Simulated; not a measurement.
**CH₅SSb: a short trajectory**

What does CH₅SSb do in its first 50 fs at constant energy, with the temperature set to 300 K?

Program: an electronic-structure code, Gaussian basis. Level of theory: r2SCAN/def2-SVP. These are calculated values, not measurements.

## Step 1: The relaxed structure

An earlier PBE0-D4 in a triple-zeta def2 set relaxation fixed the geometry. Sb takes the def2 core potential; no spin-orbit term is included.

SMILES `C[S][SbH2]`, 8 atoms, charge 0, spin multiplicity 1.

Atoms are counted from 1 here; the program's logs count them from 0.

Bond lengths: C1–S2 1.814 Å, C1–H4 1.090 Å, C1–H5 1.090 Å, C1–H6 1.091 Å, S2–Sb3 2.417 Å, Sb3–H7 1.711 Å, Sb3–H8 1.710 Å. Angles: S2–C1–H4 111.8°, S2–C1–H5 111.8°, S2–C1–H6 106.0°, H4–C1–H5 109.9°, H4–C1–H6 108.6°, H5–C1–H6 108.6°, C1–S2–Sb3 99.6°, S2–Sb3–H7 95.2°, S2–Sb3–H8 95.1°, H7–Sb3–H8 90.7°.

## Step 2: Dynamics

Contents of in.yaml:

```yaml
crystal:
  periodic: [false, false, false]
  atoms:
    - {symbol: C, position_ang: [-0.801957, 1.143824, -0.516623]}
    - {symbol: S, position_ang: [-0.287651, 0.242370, 0.971385]}
    - {symbol: Sb, position_ang: [1.102739, -1.454273, -0.043564]}
    - {symbol: H, position_ang: [-1.369802, 0.509737, -1.196967]}
    - {symbol: H, position_ang: [0.049052, 1.580454, -1.038633]}
    - {symbol: H, position_ang: [-1.449507, 1.950925, -0.171450]}
    - {symbol: H, position_ang: [2.391679, -1.283283, 1.067970]}
    - {symbol: H, position_ang: [0.457748, -2.746855, 0.872284]}
basis:
  gaussian: {orbitals: def2-SVP}
hamiltonian: {xc: {name: r2SCAN}}
md: {timestep: 1 fs, n_steps: 50, ensemble: nve, temperature: 300, initial_velocities: maxwell_boltzmann, seed: 815}
```

On the command line:

```sh
dft run in.yaml --threads 2 --pin off --events-out ev --progress --plain --max-ram 4352MiB
```

The log of the run (excerpt; [...] marks lines left out):

```text
Functional definition: r2SCAN
  name "r2SCAN"
  cite "Furness, Kaplan, Ning, Perdew & Sun, J. Phys. Chem. Lett. 11, 8208 (2020) doi:10.1021/acs.jpclett.0c02405"
  cite "Furness, Kaplan, Ning, Perdew & Sun, J. Phys. Chem. Lett. 11, 9248 (2020) doi:10.1021/acs.jpclett.0c03077"
  parent r2scan
[...]
969 factors; their error is unknown
[...]
mean field -18488.30252010 eV, -679.4325857922 hartree, gradient 5.8e-5 eV, S^2 0.000000; 0 other end points of the search recorded, 0 dependent functions left out
[...]
reference -18488.30252936 eV, -679.4325861324 hartree; 25, 25 occupied and 58, 58 virtual orbitals, 969 factors
md step     0: t =     0.00 fs  T =   300.0 K  F+E_penalty+E_count = -18488.30252010 eV  E_kin = 0.232668 eV  conserved = -18488.06985210 eV  (26 SCF iters)
[...]
md step    12: t =    12.00 fs  T =   205.8 K  F+E_penalty+E_count = -18488.22864436 eV  E_kin = 0.159646 eV  conserved = -18488.06899867 eV  (31 SCF iters)
[...]
md step    24: t =    24.00 fs  T =   147.0 K  F+E_penalty+E_count = -18488.18326920 eV  E_kin = 0.113998 eV  conserved = -18488.06927161 eV  (30 SCF iters)
[...]
md step    36: t =    36.00 fs  T =   193.1 K  F+E_penalty+E_count = -18488.21996534 eV  E_kin = 0.149796 eV  conserved = -18488.07016941 eV  (28 SCF iters)
[...]
md step    48: t =    48.00 fs  T =   177.2 K  F+E_penalty+E_count = -18488.20698821 eV  E_kin = 0.137440 eV  conserved = -18488.06954852 eV  (29 SCF iters)
[...]
md step    49: t =    49.00 fs  T =   184.0 K  F+E_penalty+E_count = -18488.21156683 eV  E_kin = 0.142700 eV  conserved = -18488.06886665 eV  (30 SCF iters)
[...]
md step    50: t =    50.00 fs  T =   195.4 K  F+E_penalty+E_count = -18488.22022464 eV  E_kin = 0.151537 eV  conserved = -18488.06868770 eV  (28 SCF iters)
Total energy: -18488.22023406 eV, -679.4295618360 hartree
Atom 0 at    -0.824661     1.220449    -0.497178 Å, force     0.285563    -0.157810    -1.041925 eV/Å
Atom 1 at    -0.328630     0.298116     0.989098 Å, force     0.302539    -0.495998     0.084831 eV/Å
Atom 2 at     1.112951    -1.479473    -0.050221 Å, force    -0.102633     0.586287     0.021606 eV/Å
Atom 3 at    -1.006539     0.507575    -1.351992 Å, force    -0.263003     0.626753     0.647295 eV/Å
Atom 4 at    -0.034582     1.927402    -0.864465 Å, force    -0.468878    -0.255677     0.439767 eV/Å
Atom 5 at    -1.745777     1.780170    -0.221433 Å, force     0.337240    -0.234914    -0.294308 eV/Å
Atom 6 at     2.444458    -1.090151     0.954661 Å, force     0.166645     0.000120    -0.040127 eV/Å
Atom 7 at     0.762000    -2.756119     1.025444 Å, force    -0.257473    -0.068761     0.182861 eV/Å
Dipole moment:     0.067272    -0.064946    -0.366215 e Å
```

Wall time 2.4 min (2 threads of Arm Neoverse V1, shared host).

## Step 3: Frames and traces

Every 4 steps, with energies from the start:

```
time (fs)  T (K)  potential (meV)  conserved (meV)  S2–Sb3 (Å)
      0.0    300              0.0             0.00       2.417
      4.0    214             67.4             0.56       2.440
      8.0    150            117.8             1.23       2.465
     12.0    206             73.9             0.85       2.491
     16.0    179             95.0             0.98       2.517
     20.0    159            109.6             0.34       2.539
     24.0    147            119.3             0.58       2.556
     28.0    112            147.3             1.57       2.565
     32.0    158            111.0             0.73       2.566
     36.0    193             82.6            -0.32       2.561
     40.0    102            154.5             1.17       2.551
     44.0     78            174.3             1.90       2.538
     48.0    177             95.5             0.30       2.523
```

Positions (Å) and forces (eV/Å) at 50.0 fs:

```xyz
8

C    -0.825    1.220   -0.497    0.286   -0.158   -1.042
S    -0.329    0.298    0.989    0.303   -0.496    0.085
Sb    1.113   -1.479   -0.050   -0.103    0.586    0.022
H    -1.007    0.508   -1.352   -0.263    0.627    0.647
H    -0.035    1.927   -0.864   -0.469   -0.256    0.440
H    -1.746    1.780   -0.221    0.337   -0.235   -0.294
H     2.444   -1.090    0.955    0.167    0.000   -0.040
H     0.762   -2.756    1.025   -0.257   -0.069    0.183
```

## Step 4: Summary of results

```
                              quantity                         value
                                length            50 steps of 1.0 fs
     temperature, first and last frame                    300, 195 K
              temperature, second half  mean 140 K, from 78 to 195 K
                swing of the potential                       174 meV
largest change of the conserved energy                      1.90 meV
                       range of S2–Sb3              2.417 to 2.567 Å
```

**Reading.** From 300 K at the start the temperature swings between 78 and 300 K: with 8 atoms it has no steady value yet; starting near a minimum, about half of the kinetic energy flows into the potential. The conserved energy moves by 1.90 meV, 1.1 % of the potential's swing, so the step is short enough for this stretch. S2–Sb3 swings most, by 0.15 Å; no bond breaks. A run of 50 fs gives no averages.
